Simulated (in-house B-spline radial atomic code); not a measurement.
# Sc⁶⁺: density, ELF and screening along the radius

How do the shells of Sc⁶⁺ show in real space, and how much do the settings move them?

Program: in-house B-spline radial atomic code version 1. Level of theory: several methods, spin-polarised, as named in each step; spherical all-electron atom at the radial basis limit. These are calculated values, not measurements, unless marked.

### Step 1. Starting point

* element: scandium (Z = 21)
* charge: +6
* electrons: 15
* configuration: [Ne] 3s2 3p3
* nucleus: point (non-relativistic runs) or finite (X2C runs)

Outer shells as boxes (Hund's rule):

[Ne] 3s2 3p3
```
[Ne] core
3s [↑↓]
3p [↑ ][↑ ][↑ ]
```

Where spins are not typed, each open shell is filled with up spins first.

### Step 2. AM05, X2C, [Ne] 3s2 3p3

Settings, as recorded:

```ini
Z = 21
electrons = 15.0
configuration = [Ne] 3s2 3p3
hamiltonian = x2c
method = am05
spin_polarised = True
nucleus = fermi
rms_radius = 3.5459
mass_number = 45
atomic_mass = 44.955907051
speed_of_light = 137.035999084
```

Command:

```bash
$ python run_scf.py task.json out
```

task.json lists these runs, among others, and the program works through them in turn.

Results of the run (chosen fields of its result record, rounded):

```text
status: converged
scf [iteration, energy, orbital gradient]:
  - [1, -747.225435284, 0.532]
  - [2, -750.286515894, 0.183]
  - [3, -750.561872071, 0.0623]
  - [4, -750.596084801, 0.0208]
  - [5, -750.600332686, 0.0071]
  - [6, -750.600787411, 0.000107]
  - [7, -750.600787543, 8.88e-06]
  - [8, -750.600787544, 1.45e-07]
energy [hartree]: {"total": -750.600787543, "kinetic": 756.994532116, "nuclear": -1727.79434527, "coulomb": 254.635351742, "xc": -34.436326132}
orbitals [hartree, bohr; first row names the columns]:
  - ["name", "occ", "eps", "<r>", "<r^2>", "<1/r>", "r_max"]
  - ["1s up", 1.0, -165.19725, 0.072915, 0.0071632, 20.922, 0.047611]
  - ["1s down", 1.0, -165.14856, 0.072899, 0.0071601, 20.926, 0.047605]
  - ["2s up", 1.0, -21.339409, 0.34301, 0.13926, 4.3287, 0.28358]
  - ["2s down", 1.0, -21.294938, 0.34251, 0.13871, 4.331, 0.28374]
  - ["2p up", 3.0, -18.234124, 0.30655, 0.11604, 4.2136, 0.23159]
  - ["2p down", 3.0, -18.173277, 0.30623, 0.11565, 4.2139, 0.23192]
  - ["3s up", 1.0, -5.4796611, 0.98452, 1.1044, 1.439, 0.88791]
  - ["3s down", 1.0, -5.2469757, 0.99285, 1.1253, 1.4265, 0.88999]
  - ["3p up", 3.0, -4.6377674, 1.0162, 1.1913, 1.3463, 0.90392]
sum_r [bohr^k]: {"-1": 82.69433, "1": 7.695531, "2": 6.790937}
radius_at_0.001 [bohr]: 2.328
radius_enclosing_fraction [bohr]: {"0.5": 0.3495, "0.9": 1.169, "0.99": 1.801}
slater [hartree]:
  F0(3s up,3s up): 0.9127
  F0(3s up,3s down): 0.909
  F0(3s up,3p up): 0.89844
  G1(3s up,3p up): 0.60097
  F0(3s down,3s down): 0.90535
  F0(3s down,3p up): 0.89489
  F0(3p up,3p up): 0.88556
  F2(3p up,3p up): 0.45175
```

Run time: 0.16 s. Hardware: 1 thread, shared host.

radius_at_0.001 is where the density falls to 0.001 electrons per bohr³.

Fields along the radius, from the same record (one point in 2):

| r (bohr) | 4πr²n (1/bohr) | ELF | screened charge r·V (e) | reduced gradient s | 4πr²(n↑−n↓) |
| --- | --- | --- | --- | --- | --- |
| 0.00778 | 3.741 | 0.9997 | 20.36 | 0.4841 | -0.00005 |
| 0.0110 | 6.386 | 0.9996 | 20.11 | 0.4767 | 0.0002087 |
| 0.0157 | 10.47 | 0.9993 | 19.74 | 0.4876 | 0.001445 |
| 0.0222 | 15.68 | 0.9985 | 19.26 | 0.5184 | 0.005994 |
| 0.0315 | 21.16 | 0.9956 | 18.63 | 0.5749 | 0.02126 |
| 0.0448 | 24.59 | 0.9800 | 17.82 | 0.6654 | 0.06726 |
| 0.0635 | 23.69 | 0.8690 | 16.85 | 0.7801 | 0.1851 |
| 0.0901 | 19.62 | 0.4357 | 15.68 | 0.7972 | 0.4333 |
| 0.128 | 18.32 | 0.2650 | 14.27 | 0.4741 | 0.8040 |
| 0.182 | 23.16 | 0.6002 | 12.63 | 0.2946 | 1.032 |
| 0.258 | 25.80 | 0.8424 | 10.93 | 0.4556 | 0.6593 |
| 0.366 | 17.65 | 0.7824 | 9.457 | 0.7932 | 0.001460 |
| 0.519 | 7.599 | 0.1699 | 8.281 | 1.004 | 0.7459 |
| 0.736 | 6.120 | 0.4253 | 7.240 | 0.3464 | 2.997 |
| 1.04 | 5.626 | 0.8990 | 6.434 | 0.7130 | 3.293 |
| 1.48 | 1.935 | 0.8027 | 6.069 | 1.786 | 1.209 |
| 2.10 | 0.1831 | 0.1929 | 6.004 | 5.630 | 0.1234 |
| 2.99 | 0.003105 | 0.001401 | 6.000 | 29.46 | 0.002310 |

### Step 3. BLYP, X2C, [Ne] 3s2 3p3

Settings: those of step 2 with these lines changed.

```diff
@@ -4,3 +4,3 @@
 hamiltonian = x2c
-method = am05
+method = b88,lyp
 spin_polarised = True
```

Result record:

```text
status: converged
iterations: 8
energy [hartree]: {"total": -752.45012017, "kinetic": 759.233987905, "nuclear": -1730.25457547, "coulomb": 254.898036885, "xc": -36.3275694921}
orbitals [hartree, bohr; first row names the columns]:
  - ["name", "occ", "eps", "<r>"]
  - ["1s up", 1.0, -165.68304, 0.072787]
  - ["1s down", 1.0, -165.63625, 0.072771]
  - ["2s up", 1.0, -21.381235, 0.34244]
  - ["2s down", 1.0, -21.341908, 0.34217]
  - ["2p up", 3.0, -18.257248, 0.30617]
  - ["2p down", 3.0, -18.200665, 0.30608]
  - ["3s up", 1.0, -5.4812234, 0.98375]
  - ["3s down", 1.0, -5.2606633, 0.99125]
  - ["3p up", 3.0, -4.6354764, 1.0165]
sum_r [bohr^k]: {"-1": 82.81369, "1": 7.691409, "2": 6.789932}
```

Run time: 0.16 s. Hardware: 1 thread, shared host.

The record's radial tables, every 4th point:

| r (bohr) | 4πr²n (1/bohr) | ELF | screened charge r·V (e) | reduced gradient s | 4πr²(n↑−n↓) |
| --- | --- | --- | --- | --- | --- |
| 0.00778 | 3.760 | 0.9997 | 20.36 | 0.4844 | -0.00005 |
| 0.0157 | 10.51 | 0.9993 | 19.74 | 0.4879 | 0.001457 |
| 0.0315 | 21.22 | 0.9956 | 18.63 | 0.5755 | 0.02146 |
| 0.0635 | 23.71 | 0.8681 | 16.85 | 0.7809 | 0.1864 |
| 0.128 | 18.33 | 0.2649 | 14.27 | 0.4728 | 0.8082 |
| 0.258 | 25.83 | 0.8428 | 10.93 | 0.4567 | 0.6627 |
| 0.519 | 7.591 | 0.1691 | 8.279 | 1.002 | 0.7409 |
| 1.05 | 5.533 | 0.9001 | 6.417 | 0.7367 | 3.252 |
| 2.10 | 0.1867 | 0.1962 | 6.004 | 5.537 | 0.1260 |

### Step 4. LC-ωPBE, X2C, [Ne] 3s2 3p3

Settings: those of step 3 with these lines changed.

```diff
@@ -4,3 +4,3 @@
 hamiltonian = x2c
-method = b88,lyp
+method = lc_wpbe
 spin_polarised = True
```

Result record:

```text
status: converged
iterations: 9
energy [hartree]: {"total": -752.247406134, "kinetic": 758.983298209, "nuclear": -1729.92270014, "coulomb": 254.811086227, "exact_exchange": -3.29300369693, "xc": -32.8260867363}
orbitals [hartree, bohr; first row names the columns]:
  - ["name", "occ", "eps", "<r>"]
  - ["1s up", 1.0, -165.84465, 0.072779]
  - ["1s down", 1.0, -165.80049, 0.072765]
  - ["2s up", 1.0, -21.610278, 0.34226]
  - ["2s down", 1.0, -21.570682, 0.342]
  - ["2p up", 3.0, -18.469466, 0.30619]
  - ["2p down", 3.0, -18.413987, 0.30616]
  - ["3s up", 1.0, -5.7262263, 0.98541]
  - ["3s down", 1.0, -5.4580745, 0.98975]
  - ["3p up", 3.0, -4.8510526, 1.0168]
sum_r [bohr^k]: {"-1": 82.79797, "1": 7.692397, "2": 6.787755}
```

Wall time 0.37 s (1 thread, shared host).

The record's radial tables, every 4th point:

| r (bohr) | 4πr²n (1/bohr) | ELF | screened charge r·V (e) | reduced gradient s | 4πr²(n↑−n↓) |
| --- | --- | --- | --- | --- | --- |
| 0.00778 | 3.761 | 0.9997 | 20.36 | 0.4844 | -0.0001964 |
| 0.0157 | 10.51 | 0.9993 | 19.74 | 0.4879 | 0.001044 |
| 0.0316 | 21.27 | 0.9956 | 18.62 | 0.5762 | 0.02082 |
| 0.0635 | 23.70 | 0.8686 | 16.85 | 0.7814 | 0.1844 |
| 0.128 | 18.30 | 0.2640 | 14.27 | 0.4733 | 0.8007 |
| 0.258 | 25.85 | 0.8431 | 10.93 | 0.4561 | 0.6583 |
| 0.519 | 7.575 | 0.1690 | 8.280 | 1.006 | 0.7278 |
| 1.05 | 5.556 | 0.9007 | 6.417 | 0.7347 | 3.268 |
| 2.11 | 0.1770 | 0.1869 | 6.004 | 5.674 | 0.1206 |

### Step 5. Hartree-Fock, X2C, [He] 2s2 2p5 3s2 3p3 4d1

Settings: those of step 4 with these lines changed.

```diff
@@ -2,5 +2,5 @@
 electrons = 15.0
-configuration = [Ne] 3s2 3p3
+configuration = [He] 2s2 2p5 3s2 3p3 4d1
 hamiltonian = x2c
-method = lc_wpbe
+method = hf
 spin_polarised = True
```

Result record:

```text
status: converged
iterations: 9
energy [hartree]: {"total": -734.373728334, "kinetic": 741.603032794, "nuclear": -1674.54733622, "coulomb": 230.582207534, "exact_exchange": -32.0116324409}
orbitals [hartree, bohr; first row names the columns]:
  - ["name", "occ", "eps", "<r>"]
  - ["1s up", 1.0, -173.67808, 0.072707]
  - ["1s down", 1.0, -173.34134, 0.072553]
  - ["2s up", 1.0, -25.066999, 0.33347]
  - ["2s down", 1.0, -24.414244, 0.33468]
  - ["2p up", 3.0, -21.700962, 0.2966]
  - ["2p down", 2.0, -21.236708, 0.29884]
  - ["3s up", 1.0, -6.7717782, 0.93766]
  - ["3s down", 1.0, -6.0857014, 0.95679]
  - ["3p up", 3.0, -5.6672281, 0.96016]
  - ["4d up", 1.0, -1.8670198, 2.416]
sum_r [bohr^k]: {"-1": 80.16236, "1": 9.491866, "2": 12.69143}
```

Wall time 0.33 s (1 thread, shared host).

The record's radial tables, every 4th point:

| r (bohr) | 4πr²n (1/bohr) | ELF | screened charge r·V (e) | reduced gradient s | 4πr²(n↑−n↓) |
| --- | --- | --- | --- | --- | --- |
| 0.00970 | 5.332 | 0.9997 | 20.23 | 0.4759 | 0.002011 |
| 0.0210 | 14.91 | 0.9990 | 19.40 | 0.5114 | 0.02070 |
| 0.0456 | 24.73 | 0.9822 | 17.90 | 0.6767 | 0.2409 |
| 0.0989 | 17.91 | 0.3274 | 15.59 | 0.7916 | 1.801 |
| 0.214 | 23.36 | 0.7496 | 12.32 | 0.3593 | 4.276 |
| 0.465 | 8.796 | 0.2293 | 9.214 | 1.032 | 1.585 |
| 1.01 | 5.850 | 0.8835 | 6.920 | 0.7640 | 3.448 |
| 2.18 | 0.6093 | 0.04644 | 6.147 | 0.8764 | 0.5821 |
| 4.73 | 0.01733 | 0.002805 | 6.000 | 10.81 | 0.01733 |

### Step 6. Results

| run | total energy (hartree) | highest level (eV) | radius holding 50 / 90 / 99 % (bohr) | radius at n = 0.001 (bohr) | ELF minima on the full grid (bohr) |
| --- | --- | --- | --- | --- | --- |
| AM05, X2C, [Ne] 3s2 3p3 | -750.6008 | -126.20 | 0.349 / 1.17 / 1.80 | 2.33 | 0.13, 0.62 |
| BLYP, X2C, [Ne] 3s2 3p3 | -752.4501 | -126.14 | 0.349 / 1.17 / 1.80 | 2.33 | 0.13, 0.62 |
| LC-ωPBE, X2C, [Ne] 3s2 3p3 | -752.2474 | -132.00 | 0.349 / 1.17 / 1.80 | 2.33 | 0.13, 0.62 |
| Hartree-Fock, X2C, [He] 2s2 2p5 3s2 3p3 4d1 | -734.3737 | -50.804 | 0.382 / 1.36 / 3.28 | 3.59 | 0.12, 0.56, 1.8 |

**Reading.** In the first run ELF has 2 minima on the grid, which mark the borders between shells. On the record's full grid the screened charge (r times the electrostatic potential) falls from 20.9 near the nucleus to 6.00 at 3.6 bohr; far out it tends to the net charge, 6. The radius that holds 99 % of the electrons runs from 1.80 bohr (AM05, X2C, [Ne] 3s2 3p3) to 3.28 bohr (Hartree-Fock, X2C, [He] 2s2 2p5 3s2 3p3 4d1). The grid is coarse (about 19 % a step), so the places of minima are rough. For X2C runs ELF uses the non-relativistic kinetic energy density, and the fields carry no picture-change correction.
